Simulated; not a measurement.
**H₂BrO (doublet): correlated methods under varied settings at distance O1–H3 along a hydrogen transfer = 1.055 Å**

What do other methods and options give for H₂BrO (doublet) at this geometry, and how long do they take?

The runs use an electronic-structure code, Gaussian basis; the settings change from run to run.

8 further runs of the same task are left out: 1 for a mislabelled method, 2 for a known fault of the program, 5 that didn't finish.

**1. The system**

The geometry derives from fragments relaxed apart (PBE0/def2-TZVP) and kept rigid, so it is no stationary point. A hydrogen atom is moved between rigid fragments. No spin-orbit coupling is included. The filled d shell of Br may be among the frozen orbitals whatever the setting's name suggests; the logs give the count.

4 atoms, charge 0, spin multiplicity 2.

Atoms are counted from 1 here; the program's logs count them from 0.

Bond lengths: O1–H2 0.960 Å, O1–H3 1.055 Å. Angles: H2–O1–H3 105.1°.

**2. NEVPT2(1,3)/cc-pVDZ**

Input file in.yaml:

```yaml
crystal:
  periodic: [false, false, false]
  atoms:
    - {symbol: O, position_ang: [-0.990173, -0.231644, 0.000000]}
    - {symbol: H, position_ang: [-1.239482, 0.694932, 0.000000]}
    - {symbol: H, position_ang: [0.064827, -0.231644, 0.000000]}
    - {symbol: Br, position_ang: [2.164827, -0.231644, 0.000000]}
basis:
  gaussian: {orbitals: cc-pVDZ}
magnetization: {spin_polarized: false, initial_magnetization: 1}
correlation: {method: sc_nevpt2, electrons: outside_noble_gas, active_space: {window: {electrons: 1, orbitals: 3}}}
scf: {lower_state_search: off}
```

Started as:

```
dft run in.yaml --threads 1 --pin off --events-out ev --progress --plain --max-ram 2393MiB
```

Standard output:

```text
Functional definition: HF
  name "HF"
  cite "Fock, Z. Phys. 61, 126 (1930) doi:10.1007/BF01340294"
  parent pbe
  exchange = exact_x
  correlation = 0
these checks for a lower state are left out or cut short: stability, starts, cluster_reference, orbital_swaps, neighbouring_geometries, increment
531 factors; integrals over basis functions are off by at most 1.5e-3 eV
mean field evaluation 1: about -72063.6881 eV, gradient 3.3e1 eV
mean field evaluation 2: about -72063.6884 eV, gradient 3.3e1 eV
mean field evaluation 4: about -72065.1308 eV, gradient 1.7e1 eV
mean field evaluation 8: about -72065.8655 eV, gradient 8.8e-2 eV
mean field -72065.86546399 eV, -2648.3717078034 hartree, gradient 1.9e-6 eV, S^2 0.750000; 0 other end points of the search recorded, 0 dependent functions left out
reference -72065.86546399 eV, -2648.3717078034 hartree; 23, 22 occupied and 28, 29 virtual orbitals, 531 factors
state -72065.86546399 eV, -2648.3717078034 hartree
state -72065.86546399 eV, -2648.3717078034 hartree; corrected -72074.16811465 eV, -2648.6768245876 hartree
WARN: 2 active orbitals are nearly empty or full. The corrections depend on them more than the energy does, and are more stable in an active space without them
Total energy: -72074.16811465 eV, -2648.6768245876 hartree
Checks for a lower state left out: stability, starts, cluster_reference, orbital_swaps, neighbouring_geometries, increment
```

Run time: 1.1 s. Hardware: 1 thread of Arm Neoverse V2, shared host.

From the report: 1 determinant; active occupations 1.00, 0.00, 0.00. The report marks this result as in doubt.

**3. MP2 on UHF/cc-pVDZ**

Input file in.yaml:

```yaml
crystal:
  periodic: [false, false, false]
  atoms:
    - {symbol: O, position_ang: [-0.990173, -0.231644, 0.000000]}
    - {symbol: H, position_ang: [-1.239482, 0.694932, 0.000000]}
    - {symbol: H, position_ang: [0.064827, -0.231644, 0.000000]}
    - {symbol: Br, position_ang: [2.164827, -0.231644, 0.000000]}
basis:
  gaussian: {orbitals: cc-pVDZ, fitting: {mean_field: def2-universal-jkfit}}
magnetization: {spin_polarized: true, initial_magnetization: 1}
correlation: {method: mp2, electrons: outside_noble_gas}
```

Same command.

Standard output, shortened:

```text
Functional definition: HF
  name "HF"
  cite "Fock, Z. Phys. 61, 126 (1930) doi:10.1007/BF01340294"
  parent pbe
[...]
379 factors; integrals over basis functions are off by at most 2.0e-1 eV
[...]
mean field -72065.95956350 eV, -2648.3751658968 hartree, gradient 3.0e-6 eV, S^2 0.755887; 12 other end points of the search recorded, 0 dependent functions left out
15 core orbitals not correlated: weight in the atoms' cores, before any rotation towards them, 1.000 or more for the frozen orbitals, at most 0.000 for the correlated occupied ones
reference -72065.95956350 eV, -2648.3751658968 hartree; 8, 7 occupied and 28, 29 virtual orbitals, 379 factors
second order -8.20162993 eV of doubles, -0.00000000 eV of singles
Total energy: -72074.16119343 eV, -2648.6765702376 hartree
```

Run time: 3.7 s. Hardware: 1 thread of Arm Neoverse V2, shared host.

From the report: ⟨S²⟩ of the determinant 0.756 (pure doublet: 0.75).

**4. HF/cc-pVDZ**

Edit in.yaml of step 3 so:

```diff
@@ -8,4 +8,5 @@
 basis:
-  gaussian: {orbitals: cc-pVDZ, fitting: {mean_field: def2-universal-jkfit}}
+  gaussian: {orbitals: cc-pVDZ}
 magnetization: {spin_polarized: true, initial_magnetization: 1}
-correlation: {method: mp2, electrons: outside_noble_gas}
+hamiltonian: {xc: hf}
+output: {forces: true, orbitals: {seedname: orbitals}}
```

The command is unchanged.

Standard output, shortened:

```text
Functional definition: HF
  name "HF"
  cite "Fock, Z. Phys. 61, 126 (1930) doi:10.1007/BF01340294"
  parent pbe
[...]
531 factors; integrals over basis functions are off by at most 1.5e-3 eV
[...]
mean field -72065.96165149 eV, -2648.3752426290 hartree, gradient 1.8e-8 eV, S^2 0.755887; 3 other end points of the search recorded, 0 dependent functions left out
[...]
reference -72065.96165149 eV, -2648.3752426290 hartree; 23, 22 occupied and 28, 29 virtual orbitals, 531 factors
Total energy: -72065.96165149 eV, -2648.3752426290 hartree
Atom 0 at    -0.990173    -0.231644     0.000000 Å, force     3.824122     0.525325     0.000000 eV/Å
Atom 1 at    -1.239482     0.694932     0.000000 Å, force     0.335214    -0.672827    -0.000000 eV/Å
Atom 2 at     0.064827    -0.231644     0.000000 Å, force    -5.229690     0.153576    -0.000000 eV/Å
Atom 3 at     2.164827    -0.231644     0.000000 Å, force     1.070354    -0.006074    -0.000000 eV/Å
Dipole moment:     0.422768     0.321474     0.000000 e Å
```

It took 2.2 s on 1 thread of Arm Neoverse V2, shared host.

From the report: ⟨S²⟩ of the determinant 0.756 (pure doublet: 0.75).

**5. MP2 on UHF/cc-pVDZ**

Edit in.yaml of step 4 so:

```diff
@@ -10,3 +10,2 @@
 magnetization: {spin_polarized: true, initial_magnetization: 1}
-hamiltonian: {xc: hf}
-output: {forces: true, orbitals: {seedname: orbitals}}
+correlation: {method: mp2, electrons: outside_noble_gas}
```

Same command.

Standard output, shortened:

```text
Functional definition: HF
  name "HF"
  cite "Fock, Z. Phys. 61, 126 (1930) doi:10.1007/BF01340294"
  parent pbe
[...]
531 factors; integrals over basis functions are off by at most 1.5e-3 eV
[...]
mean field -72065.96165149 eV, -2648.3752426290 hartree, gradient 1.6e-8 eV, S^2 0.755887; 12 other end points of the search recorded, 0 dependent functions left out
15 core orbitals not correlated: weight in the atoms' cores, before any rotation towards them, 1.000 or more for the frozen orbitals, at most 0.000 for the correlated occupied ones
reference -72065.96165149 eV, -2648.3752426290 hartree; 8, 7 occupied and 28, 29 virtual orbitals, 531 factors
second order -8.20219971 eV of doubles, -0.00000000 eV of singles
Total energy: -72074.16385120 eV, -2648.6766679086 hartree
```

Run time: 4.2 s. Hardware: 1 thread of Arm Neoverse V2, shared host.

From the report: ⟨S²⟩ of the determinant 0.756 (pure doublet: 0.75).

**6. BCCD on ROHF/6-31G**

Edit in.yaml of step 5 so:

```diff
@@ -8,4 +8,6 @@
 basis:
-  gaussian: {orbitals: cc-pVDZ}
-magnetization: {spin_polarized: true, initial_magnetization: 1}
-correlation: {method: mp2, electrons: outside_noble_gas}
+  gaussian: {orbitals: 6-31G}
+magnetization: {spin_polarized: false, initial_magnetization: 1}
+correlation: {method: bccd, electrons: outside_noble_gas}
+accuracy: high
+output: {forces: true}
```

Launched as before.

Standard output, shortened:

```text
Functional definition: HF
  name "HF"
  cite "Fock, Z. Phys. 61, 126 (1930) doi:10.1007/BF01340294"
  parent pbe
[...]
650 factors; integrals over basis functions are off by at most 4.5e-9 eV
[...]
mean field -72055.85804139 eV, -2648.0039418063 hartree, gradient 1.6e-8 eV, S^2 0.750000; 15 other end points of the search recorded, 0 dependent functions left out
[...]
determinant -72055.85804139 eV, -2648.0039418063 hartree, with singles and doubles -72060.49150590 eV, -2648.1742184865 hartree
determinant -72055.84584866 eV, -2648.0034937316 hartree, with singles and doubles -72060.47499800 eV, -2648.1736118322 hartree
determinant -72055.73301071 eV, -2647.9993470136 hartree, with singles and doubles -72060.45111151 eV, -2648.1727340201 hartree
determinant -72053.82654519 eV, -2647.9292856979 hartree, with singles and doubles -72057.98666018 eV, -2648.0821671039 hartree
[...]
15 core orbitals not correlated: weight in the atoms' cores, before any rotation towards them, 1.000 or more for the frozen orbitals, at most 0.000 for the correlated occupied ones
reference -72055.85804139 eV, -2648.0039418063 hartree; 8, 7 occupied and 19, 20 virtual orbitals, 650 factors
second order -4.32723609 eV of doubles, -0.01205341 eV of singles
cycle   1  -4.64582860 eV  change    5.7e-3 eV  update   3.4e-3
[...]
cycle  19  -4.64516315 eV  change  -1.4e-11 eV  update  8.8e-10
[...]
Total energy: -72060.50320454 eV, -2648.1746484034 hartree
Atom 0 at    -0.990173    -0.231644     0.000000 Å, force     3.032189    -0.695095    -0.000000 eV/Å
Atom 1 at    -1.239482     0.694932     0.000000 Å, force    -0.553334     0.921911    -0.000000 eV/Å
Atom 2 at     0.064827    -0.231644     0.000000 Å, force    -3.596897    -0.206067     0.000000 eV/Å
Atom 3 at     2.164827    -0.231644     0.000000 Å, force     1.118042    -0.020750    -0.000000 eV/Å
Dipole moment:     0.437130     0.398019     0.000000 e Å
```

It took 11 s on 1 thread of Arm Neoverse V2, shared host.

From the report: correlation -4.6452 eV; largest double amplitude 0.05.

**7. CCSD(T) on ROHF/cc-pVDZ**

Edit in.yaml of step 6 so:

```diff
@@ -8,6 +8,6 @@
 basis:
-  gaussian: {orbitals: 6-31G}
+  gaussian: {orbitals: cc-pVDZ}
 magnetization: {spin_polarized: false, initial_magnetization: 1}
-correlation: {method: bccd, electrons: outside_noble_gas}
+correlation: {method: ccsd_t, electrons: valence, diis_vectors: 12}
 accuracy: high
-output: {forces: true}
+scf: {lower_state_search: light}
```

The command is unchanged.

Standard output, shortened:

```text
Functional definition: HF
  name "HF"
  cite "Fock, Z. Phys. 61, 126 (1930) doi:10.1007/BF01340294"
  parent pbe
[...]
948 factors; integrals over basis functions are off by at most 4.6e-9 eV
[...]
mean field -72065.86549913 eV, -2648.3717090948 hartree, gradient 9.2e-9 eV, S^2 0.750000; 15 other end points of the search recorded, 0 dependent functions left out
[...]
determinant -72065.86549913 eV, -2648.3717090948 hartree, with singles and doubles -72075.09030225 eV, -2648.7107143568 hartree
determinant -72065.85141167 eV, -2648.3711913904 hartree, with singles and doubles -72075.07256074 eV, -2648.7100623683 hartree
determinant -72065.73760020 eV, -2648.3670088961 hartree, with singles and doubles -72075.02100587 eV, -2648.7081677619 hartree
determinant -72063.86848424 eV, -2648.2983201513 hartree, with singles and doubles -72072.54949354 eV, -2648.6173413588 hartree
[...]
determinant -72065.86549913 eV, -2648.3717090948 hartree, with singles and doubles -72075.09068237 eV, -2648.7107283259 hartree
determinant -72065.85141167 eV, -2648.3711913904 hartree, with singles and doubles -72075.07254374 eV, -2648.7100617435 hartree
determinant -72065.73760020 eV, -2648.3670088961 hartree, with singles and doubles -72075.02092502 eV, -2648.7081647908 hartree
10 core orbitals not correlated: weight in the atoms' cores, before any rotation towards them, 1.000 or more for the frozen orbitals, at most 0.000 for the correlated occupied ones
reference -72065.86549913 eV, -2648.3717090948 hartree; 13, 12 occupied and 28, 29 virtual orbitals, 948 factors
second order -8.58741186 eV of doubles, -0.06759909 eV of singles
cycle   1  -9.22517728 eV  change    6.0e-6 eV  update   4.0e-6
[...]
cycle  14  -9.22517270 eV  change   9.7e-10 eV  update   2.0e-9
perturbative correction -0.13711187 eV, -0.0050387684 hartree
Total energy: -72075.22778370 eV, -2648.7157667068 hartree
```

Wall time 26 s (1 thread of Arm Neoverse V2, shared host).

From the report: correlation -9.3623 eV; T1 0.008; largest double amplitude 0.05.

**8. BCCD/cc-pVDZ**

Edit in.yaml of step 7 so:

```diff
@@ -10,4 +10,5 @@
 magnetization: {spin_polarized: false, initial_magnetization: 1}
-correlation: {method: ccsd_t, electrons: valence, diis_vectors: 12}
+hamiltonian: {xc: {name: r2SCAN}}
+correlation: {method: bccd, electrons: outside_noble_gas}
 accuracy: high
-scf: {lower_state_search: light}
+output: {forces: true}
```

Same command.

Standard output, shortened:

```text
Functional definition: r2SCAN
  name "r2SCAN"
  cite "Furness, Kaplan, Ning, Perdew & Sun, J. Phys. Chem. Lett. 11, 8208 (2020) doi:10.1021/acs.jpclett.0c02405"
  cite "Furness, Kaplan, Ning, Perdew & Sun, J. Phys. Chem. Lett. 11, 9248 (2020) doi:10.1021/acs.jpclett.0c03077"
  parent r2scan
[...]
948 factors; integrals over basis functions are off by at most 4.6e-9 eV
[...]
mean field -72122.30628341 eV, -2650.4458696602 hartree, gradient 3.5e-8 eV, S^2 0.750000; 10 other end points of the search recorded, 0 dependent functions left out
[...]
15 core orbitals not correlated: weight in the atoms' cores, before any rotation towards them, 1.000 or more for the frozen orbitals, at most 0.000 for the correlated occupied ones
reference -72064.47624683 eV, -2648.3206550147 hartree; 8, 7 occupied and 28, 29 virtual orbitals, 948 factors
second order -9.12582722 eV of doubles, -0.68651891 eV of singles
cycle   1  -9.58137234 eV  change   -9.9e-1 eV  update   7.1e-2
[...]
cycle  26  -10.15936539 eV  change   1.3e-10 eV  update  1.5e-10
WARN: these amplitudes may be one of several solutions (largest doubles amplitude 0.05, level shift 5.04 eV)
[...]
Total energy: -72074.63561222 eV, -2648.6940048065 hartree
Atom 0 at    -0.990173    -0.231644     0.000000 Å, force     3.038070    -0.623781    -0.000000 eV/Å
Atom 1 at    -1.239482     0.694932     0.000000 Å, force     0.226331     0.335991     0.000000 eV/Å
Atom 2 at     0.064827    -0.231644     0.000000 Å, force    -4.173699     0.292619     0.000000 eV/Å
Atom 3 at     2.164827    -0.231644     0.000000 Å, force     0.909298    -0.004829     0.000000 eV/Å
Dipole moment:     0.409067     0.303701     0.000000 e Å
```

Run time: 95 s. Hardware: 1 thread of Arm Neoverse V2, shared host; peak memory 0.3 GiB.

From the report: correlation -10.1594 eV; largest double amplitude 0.05. The report flags that the cluster equations may have other roots.

**9. CCSD(T) on UHF/cc-pVDZ**

Edit in.yaml of step 8 so:

```diff
@@ -9,6 +9,4 @@
   gaussian: {orbitals: cc-pVDZ}
-magnetization: {spin_polarized: false, initial_magnetization: 1}
-hamiltonian: {xc: {name: r2SCAN}}
-correlation: {method: bccd, electrons: outside_noble_gas}
-accuracy: high
+magnetization: {spin_polarized: true, initial_magnetization: 1}
+correlation: {method: ccsd_t, electrons: valence}
 output: {forces: true}
```

Same command.

Standard output, shortened:

```text
Functional definition: HF
  name "HF"
  cite "Fock, Z. Phys. 61, 126 (1930) doi:10.1007/BF01340294"
  parent pbe
[...]
531 factors; integrals over basis functions are off by at most 1.5e-3 eV
[...]
mean field -72065.96165149 eV, -2648.3752426290 hartree, gradient 1.6e-8 eV, S^2 0.755887; 15 other end points of the search recorded, 0 dependent functions left out
determinant -72065.96165149 eV, -2648.3752426290 hartree, with singles and doubles -72075.09239286 eV, -2648.7107911854 hartree
determinant -72065.94748273 eV, -2648.3747219366 hartree, with singles and doubles -72075.07472557 eV, -2648.7101419243 hartree
determinant -72065.84558010 eV, -2648.3709770840 hartree, with singles and doubles -72075.02342619 eV, -2648.7082567071 hartree
determinant -72063.99210048 eV, -2648.3028629645 hartree, with singles and doubles -72072.55119797 eV, -2648.6174039955 hartree
[...]
reference -72065.96165149 eV, -2648.3752426290 hartree; 13, 12 occupied and 28, 29 virtual orbitals, 531 factors
second order -8.54187077 eV of doubles, -0.00000000 eV of singles
cycle   1  -9.13116588 eV  change    4.7e-6 eV  update   1.5e-6
[...]
cycle  12  -9.13116364 eV  change    1.0e-8 eV  update   6.4e-9
perturbative correction -0.13535157 eV, -0.0049740785 hartree
[...]
the multipliers restart with 30 DIIS vectors
[...]
Total energy: -72075.22816670 eV, -2648.7157807819 hartree
Atom 0 at    -0.990173    -0.231644     0.000000 Å, force     2.947789    -0.724352     0.000000 eV/Å
Atom 1 at    -1.239482     0.694932     0.000000 Å, force     0.223229     0.420600    -0.000000 eV/Å
Atom 2 at     0.064827    -0.231644     0.000000 Å, force    -4.021460     0.307924    -0.000000 eV/Å
Atom 3 at     2.164827    -0.231644     0.000000 Å, force     0.850443    -0.004172    -0.000000 eV/Å
Dipole moment:     0.400098     0.301390     0.000000 e Å
```

It took 88 s on 1 thread of Arm Neoverse V2, shared host.

From the report: ⟨S²⟩ of the determinant 0.756 (pure doublet: 0.75); correlation -9.2665 eV; T1 0.007; largest double amplitude 0.05.

**10. The runs in one table**

Where basis and cores are those of an earlier UCCSDT(Q)/cc-pVDZ run (-72074.9443 eV), and the state is the same kind, the miss against it is given. † marks a result that the program doubts.

```csv
level,correlated,functions,energy (eV),from UCCSDT(Q) (meV),time
"NEVPT2(1,3)/cc-pVDZ †",outside noble gas,51,-72074.1681,776.2,1.1 s
MP2 on UHF/cc-pVDZ,outside noble gas,51,-72074.1612,783.1,3.7 s
HF/cc-pVDZ,,51,-72065.9617,8982.6,2.2 s
MP2 on UHF/cc-pVDZ,outside noble gas,51,-72074.1639,780.4,4.2 s
BCCD on ROHF/6-31G,outside noble gas,42,-72060.5032,,11 s
CCSD(T) on ROHF/cc-pVDZ,valence,51,-72075.2278,,26 s
BCCD/cc-pVDZ (on r2SCAN orbitals) †,outside noble gas,51,-72074.6356,308.7,95 s
CCSD(T) on UHF/cc-pVDZ,valence,51,-72075.2282,,88 s
```

**11. Summary of results**

```
quantity                                      value
    runs                                          8
quickest               NEVPT2(1,3)/cc-pVDZ †, 1.1 s
 slowest  BCCD/cc-pVDZ (on r2SCAN orbitals) †, 95 s
```

Total energies in different bases, with other cores or another treatment of relativity can't be set against each other. BCCD/cc-pVDZ (on r2SCAN orbitals) † took 91 times as long as NEVPT2(1,3)/cc-pVDZ †; the jobs differ in more than the method. Among the correlated runs with a miss given, it spans +309 to +783 meV. Hartree-Fock, CASSCF and CASCI lack dynamic correlation by design. Cores frozen from Kohn-Sham orbitals shift the total energy.
